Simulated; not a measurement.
# Ce2ThO6 (Immm): the equilibrium volume, part 3 of 4

At what volume is Ce2ThO6 (Immm) free of pressure?

DFT PBEsol, scalar-relativistic, plane waves, PAW. The steps go on from the part before.

### 6 Stepping to 13.519 Å³/atom, shape and atoms relaxed (PBEsol, 6×6×6 mesh)

input.yaml reads:

```yaml
crystal:
  lattice:
    - [-1.9306778264, 2.7265528002, 5.7783556222]
    - [1.9306778264, -2.7265528002, 5.7783556222]
    - [1.9306778264, 2.7265528002, -5.7783556222]
  atoms:
    - { symbol: Ce, position: [0.6678644667, 0.6678644667, 0.0] }
    - { symbol: Ce, position: [0.3321355333, 0.3321355333, 0.0] }
    - { symbol: O, position: [0.7455826844, 0.5, 0.2455826844] }
    - { symbol: O, position: [0.4210098382, 0.1688469253, 0.252162913] }
    - { symbol: O, position: [0.0833159877, 0.8311530747, 0.252162913] }
    - { symbol: O, position: [0.2544173156, 0.5, 0.7544173156] }
    - { symbol: O, position: [0.9166840123, 0.1688469253, 0.747837087] }
    - { symbol: O, position: [0.5789901618, 0.8311530747, 0.747837087] }
    - { symbol: Th, position: [0.0, 0.0, 0.0] }
basis:
  ecutwfc: 420
  ecutrho_ratio: 4
kpoints:
  mp_grid: { grid: [6, 6, 6] }
hamiltonian:
  xc: pbesol
scf:
  occupations: { method: gaussian, width: 0.05 }
output:
  forces: true
  stress: true
  eigenvalues: true
relax:
  f_tol: 0.01
  max_steps: 40
  cell: { stress_tol: 0.1, fix: [volume] }
```

Run with:

```
> dft run input.yaml --threads 8 --pin off --max-ram 12288MiB --backend cpu --events-out ev --progress --plain --runs-dir out
```

Standard output:

```text
Warning: RAYON_NUM_THREADS=8 ignored (pool sized by the plan → 8); use --threads N
basis.fft_grid_basis auto: the FFT boxes are laid along the combinations [[1, 0, 1], [0, 1, 1], [0, 0, 1]] of the cell's own vectors, 5.453, 3.861 and 6.675 Å long. The dense box has 40×27×45 points. Along the cell's own vectors, as sized, it would have 45×45×45, 1.88 times as many. Of the 8 symmetry operations that the crystal satisfies within crystal.symmetry.tolerance (time reversal apart; of a slab, those that keep its plane) the dense box along the cell's own vectors carries 8, and the one as laid loses 6 of those. basis.fft_grid_basis: typed keeps the cell's own vectors: state it where this run's energies or levels are differenced outside the engine with another run's, or held beside a run that keeps those vectors.
band count auto-derived: 55 (N_el = 72.0; filled up to band 36; 45 by the electrons, moments and atoms)
Engine: dft, aarch64-unknown-linux-gnu
Pseudopotentials: kind: paw
Pseudopotential: Ce, paw, valence charge 12, recommended cutoff 420 eV (normal), Ce.paw
Pseudopotential: O, paw, valence charge 6, recommended cutoff 420 eV (normal), O.paw
Pseudopotential: Th, paw, valence charge 12, recommended cutoff 420 eV (normal), Th.paw
Functional definition: PBEsol
  exchange = pbesol_x
  correlation = pbesol_c
Crystal: 9 atoms, lattice volume = 121.671 Å³
Basis set: ecut = 420 eV, 2381 PW (Γ), FFT grids on a1+a3, a2+a3, a3, exchange–correlation on 80×54×90 points (8 copies of the dense FFT grid, shifted against one another)
Bands: 55, of which v1, the nominal top of the filled ones, is band 36 counted from 1 (35 counted from 0)
Symmetry: 8 space group operations
Space group: Immm (ITA 71), of the structure as read, at distance tolerance 5.0e-5 Å
k-points: 46 of 216
Non-local potential: Ce, projectors of the file, l = 0: 3, l = 1: 2, l = 2: 2, l = 3: 3
Non-local potential: O, projectors of the file, l = 0: 2, l = 1: 2, l = 2: 1
Non-local potential: Th, projectors of the file, l = 0: 3, l = 1: 2, l = 2: 2, l = 3: 3
PAW form: soft (Blöchl's): semilocal exchange-correlation on the pseudo side does not see the compensation charge
PAW frozen core: Ce, regenerated for the run's functional, and the local potential with it (the file was generated under x = pbe(κ = 0.804, μ = 0.2195149727645171), c = pbe(β = 0.06672455060314922))
PAW frozen core: O, regenerated for the run's functional, and the local potential with it (the file was generated under x = pbe(κ = 0.804, μ = 0.2195149727645171), c = pbe(β = 0.06672455060314922))
PAW frozen core: Th, regenerated for the run's functional, and the local potential with it (the file was generated under x = pbe(κ = 0.804, μ = 0.2195149727645171), c = pbe(β = 0.06672455060314922))
PAW one-centre angular grid: Ce, 590 points (default); XC on 64 Gauss nodes
PAW one-centre angular grid: O, 110 points (default); XC on 64 Gauss nodes
PAW one-centre angular grid: Th, 590 points (default); XC on 64 Gauss nodes
Initial density: superposition of atomic densities (neutral atoms: chi_scale 0, normalization atom), corrected by the library's trained network
Initial wavefunctions: pseudopotential atomic-orbital guess
Functional: x = pbesol(κ = 0.804, μ = 0.12345679012345678), c = pbesol(β = 0.046)
SCF iter   1: F=—  HF=-29408.451253 eV  |F-HF|=—  |Δ(HF+E_count)|=         —  Δρ=1.91e-2  dr2=3.95e-1  ethr=1.77e-3  ⟨swp⟩=5.7  Hψ=10515  notcnv=0  defer=10
preconditioner: auto → Resta (q_TF=auto, 2.500 Å⁻¹)  ε∞=7.1  [insulator: Δε(μ)=1.823 eV  Ē_g=11.045 eV  σ=0.050 eV  W_gap=1.00  n_scr=34 (ndim 8)  ℏωp=27.3 eV  f_vac=0.031  D(μ)=0.00/eV (n_scr^D=0)  ε∞_Penn≈7.1]
SCF iter   2: F=—  HF=-29408.431548 eV  |F-HF|=—  |Δ(HF+E_count)|=   1.97e-2  Δρ=1.63e-2  dr2=3.73e-1  ethr=5.48e-4  ⟨swp⟩=2.9  Hψ=4617  notcnv=0  defer=331
SCF iter   3: F=—  HF=-29408.382918 eV  |F-HF|=—  |Δ(HF+E_count)|=   4.86e-2  Δρ=2.93e-3  dr2=7.65e-3  ethr=5.18e-4  ⟨swp⟩=3.2  Hψ=3601  notcnv=0  defer=331
SCF iter   4: F=—  HF=-29408.381868 eV  |F-HF|=—  |Δ(HF+E_count)|=   1.05e-3  Δρ=1.21e-3  dr2=9.07e-4  ethr=1.06e-5  ⟨swp⟩=2.0  Hψ=4051  notcnv=0  defer=331
SCF iter   5: F=—  HF=-29408.382104 eV  |F-HF|=—  |Δ(HF+E_count)|=   2.36e-4  Δρ=5.96e-4  dr2=3.40e-4  ethr=1.26e-6  ⟨swp⟩=2.0  Hψ=3213  notcnv=0  defer=331
SCF iter   6: F=—  HF=-29408.382067 eV  |F-HF|=—  |Δ(HF+E_count)|=   3.65e-5  Δρ=1.14e-4  dr2=1.49e-5  ethr=4.72e-7  ⟨swp⟩=2.0  Hψ=3068  notcnv=0  defer=331
SCF iter   7: F=—  HF=-29408.382084 eV  |F-HF|=—  |Δ(HF+E_count)|=   1.64e-5  Δρ=5.72e-5  dr2=4.02e-6  ethr=2.07e-8  ⟨swp⟩=2.3  Hψ=3897  notcnv=0  defer=331
SCF iter   8: F=—  HF=-29408.382084 eV  |F-HF|=—  |Δ(HF+E_count)|=   1.67e-7  Δρ=1.59e-5  dr2=2.89e-7  ethr=5.59e-9  ⟨swp⟩=1.8  Hψ=2344  notcnv=0  defer=331
SCF iter   9: F=-29408.382084 eV  HF=-29408.382084 eV  |F-HF|=2.19e-8  |Δ(HF+E_count)|=   4.53e-8  Δρ=4.45e-6  dr2=3.28e-8  ethr=1.39e-10  ⟨swp⟩=11.5  Hψ=12189  notcnv=0
SCF 1 converged in 9 iterations: F = -29408.382084 eV  dr2 = 3.28e-8
relax step   1: F+E_penalty+E_count = -29408.38208384 eV  Δ(F+E_penalty+E_count) = +0.000e0 eV  max|allowed force component| = 2.488e-2 eV/Å  Δτ_max = 0.0000 Å  P = +0.016 GPa  Ω = 121.671 Å³  fix = [volume]  reactions: volume +0.016 GPa  (9 SCF iters, dr2 threshold 1.00e-7 eV, accepted)
[... 12 lines left out ...]
relax step   2: F+E_penalty+E_count = -29408.38200743 eV  Δ(F+E_penalty+E_count) = +7.641e-5 eV  max|allowed force component| = 3.771e-2 eV/Å  Δτ_max = 0.0037 Å  P = -0.011 GPa  Ω = 121.671 Å³  energy of the carried Pulay correction = +3.155e-16 eV  fix = [volume]  (6 SCF iters, dr2 threshold 3.87e-8 eV, rejected (line search))
[... 11 lines left out ...]
relax step   3: F+E_penalty+E_count = -29408.38215057 eV  Δ(F+E_penalty+E_count) = -6.673e-5 eV  max|allowed force component| = 3.531e-3 eV/Å  Δτ_max = 0.0015 Å  P = +0.004 GPa  Ω = 121.671 Å³  fix = [volume]  reactions: volume +0.004 GPa  (8 SCF iters, accepted)
[... 7 lines left out ...]
relax step   4: F+E_penalty+E_count = -29408.38216719 eV  Δ(F+E_penalty+E_count) = -1.662e-5 eV  max|allowed force component| = 3.533e-3 eV/Å  Δτ_max = 0.0000 Å  P = +0.004 GPa  Ω = 121.671 Å³  fix = [volume]  reactions: volume +0.004 GPa  stress off target by 1.34e-2 GPa on what of the cell is left free  SCF on the basis re-selected at this cell (its energy is not comparable with the rows above)  (3 SCF iters)
basis re-selected at this cell: Δ(F+E_penalty+E_count) = -1.662e-5 eV, ΔP = -0.000 GPa vs the last step (what re-selecting the basis moved, of the pressure what is left beyond the Pulay correction that the steps carried, after the strain that the cell walked since its last selection, with what the two solves' SCF thresholds leave and, on support functions, any second-order correction that the steps lacked; it is no measure of the basis error at this ecutwfc). This SCF's stress stands 1.34e-2 GPa from its target on what of the cell is left free (relax.cell.stress_tol is 1.00e-1 GPa) and its largest allowed force component is 3.53e-3 eV/Å (relax.f_tol is 1.00e-2 eV/Å): within both
SCF converged after 3 iterations
Free energy (F): -29408.382167 eV
Harris-Foulkes:  -29408.382167 eV  (|F-HF|=3.64e-12)
Internal energy: -29408.382167 eV  (E = F + TS)
E sigma→0 (E₀):  -29408.382167 eV
Fermi energy:    12.359254 eV
--- Per-component energies (eV) ---
  E_band       = 100.273563
  E_kinetic    = 2057.880508
  E_local      = -2774.359895  (includes V_loc(G=0)·N_el)
  E_nonlocal   = 324.620361
  E_hartree    = 965.472766
  E_xc         = -1287.336695
  E_vxc        = -1259.409450  (∫ρ·V_xc dr)
  E_paw        = -23548.982604  (= ΣΔE_a)
  E_vpaw       = -179.418456  (= ΣTr[D̂ρ^β])
  E_aug_tail   = 0.014468  (compensation charges beyond the density's cutoff)
  E_ewald      = -5146.492723
  E_core_change = 0.801647  (= ΣΔE_core)
  E_smearing   = -0.000000  (= −TS)
  E_closure    = 0.000000  (closes the sum)
  Σ components = -29408.382167   (vs F -29408.382167, Δ=0.00e0)
--- Forces (eV/Å), atoms counted from 1 ---
  atom   1  Ce     0.00000000     0.00000000    -0.00353344
  atom   2  Ce    -0.00000000    -0.00000000     0.00353344
  atom   3  O      0.00000000     0.00058621     0.00000000
  atom   4  O      0.00000000     0.00128956    -0.00289843
  atom   5  O      0.00000000     0.00128956     0.00289843
  atom   6  O     -0.00000000    -0.00058621    -0.00000000
  atom   7  O     -0.00000000    -0.00128956    -0.00289843
  atom   8  O     -0.00000000    -0.00128956     0.00289843
  atom   9  Th     0.00000000     0.00000000     0.00000000
  max |Σ_I F_I| component: 4.34e-19 eV/Å
--- Stress (GPa, compression-positive) ---
       -0.008927       0.000000      -0.000000
        0.000000       0.002813      -0.000000
       -0.000000      -0.000000       0.017115
  P = ⅓ Tr σ = 0.0037 GPa (0.037 kbar)
--- Band table (eV; the first three rows and the last of 46) ---
  k-point 0: bands = ["-24.6419", "-20.9734", "-20.8059", "-6.7027", "-6.6140", "-6.3934", "-6.2902", "-4.9977", "-4.0007", "-3.7104", "-3.4915", "-3.0810", "-3.0711", "-2.6665", "-2.0560", "-1.5154", "-1.2304", "-0.6176", "7.3905", "7.3943", "7.3989", "8.2543", "8.4848", "9.2132", "9.4098", "9.4169", "9.5434", "9.9361", "10.1292", "10.3947", "10.3963", "10.6904", "10.6911", "10.6924", "11.1397", "11.3007", "13.3464", "13.4876", "13.5550", "13.5856", "13.6137", "13.6166", "13.6270", "13.7013", "13.8295", "13.8930", "13.9918", "14.0144", "14.0462", "14.3898", "16.3636", "17.3221", "17.3788", "17.4156", "17.5281"]
[... 3 lines left out ...]
--- Relaxed structure (3 steps of the walk, 2 accepted, 1 SCFs on fresh bases) ---
  F+E_penalty+E_count = -29408.38216719 eV   max|allowed force component| = 3.533e-3 eV/Å   (the final SCF, on the basis selected at the relaxed cell)
  cell:  # Å, volume = 121.6713 Å³
    - [-1.9306048643387217, 2.726432997390437, 5.7788279173662405]
    - [1.9306048643387217, -2.726432997390437, 5.7788279173662405]
    - [1.9306048643387217, 2.726432997390437, -5.7788279173662405]
  atoms:
    - { symbol: Ce, position: [0.6678401885887433, 0.6678401885887433, 2.209143135704337e-21] }
    - { symbol: Ce, position: [0.3321598114112567, 0.3321598114112567, 2.2091431357043334e-21] }
    - { symbol: O, position: [0.7453083919053328, 0.5, 0.24530839190533282] }
    - { symbol: O, position: [0.4211572896247352, 0.1688444535860722, 0.252312836038663] }
    - { symbol: O, position: [0.08346838245259086, 0.8311555464139277, 0.25231283603866306] }
    - { symbol: O, position: [0.2546916080946672, 0.49999999999999994, 0.7546916080946671] }
    - { symbol: O, position: [0.9165316175474092, 0.16884445358607217, 0.7476871639613368] }
    - { symbol: O, position: [0.5788427103752647, 0.8311555464139277, 0.7476871639613368] }
    - { symbol: Th, position: [2.2091431357043293e-21, 1.7967857673221547e-36, 2.209143135704331e-21] }
```

Run time: 20 s. Hardware: 8 threads of Arm Neoverse N1, shared host; peak memory 0.82 GiB.

How the relaxation went:

```
step  energy from step 1 (meV/atom)  largest force component (eV/Å)  pressure (GPa)  volume (Å³/atom)
   1                            0.0                           0.025            0.02            13.519
   2                            0.0                           0.038           -0.01            13.519
   3                            0.0                           0.004            0.00            13.519
   4                            0.0                           0.004            0.00            13.519
```

Step 1 is the start. Step 2 was tried and not accepted. Step 4 repeats the geometry before it on a plane-wave basis chosen anew for the final cell, which leaves the energy as it was.

Result: volume 13.519 Å³/atom, pressure 0.00 GPa, mesh gap 1.96 eV.

(Part 3 of 4 ends here.)
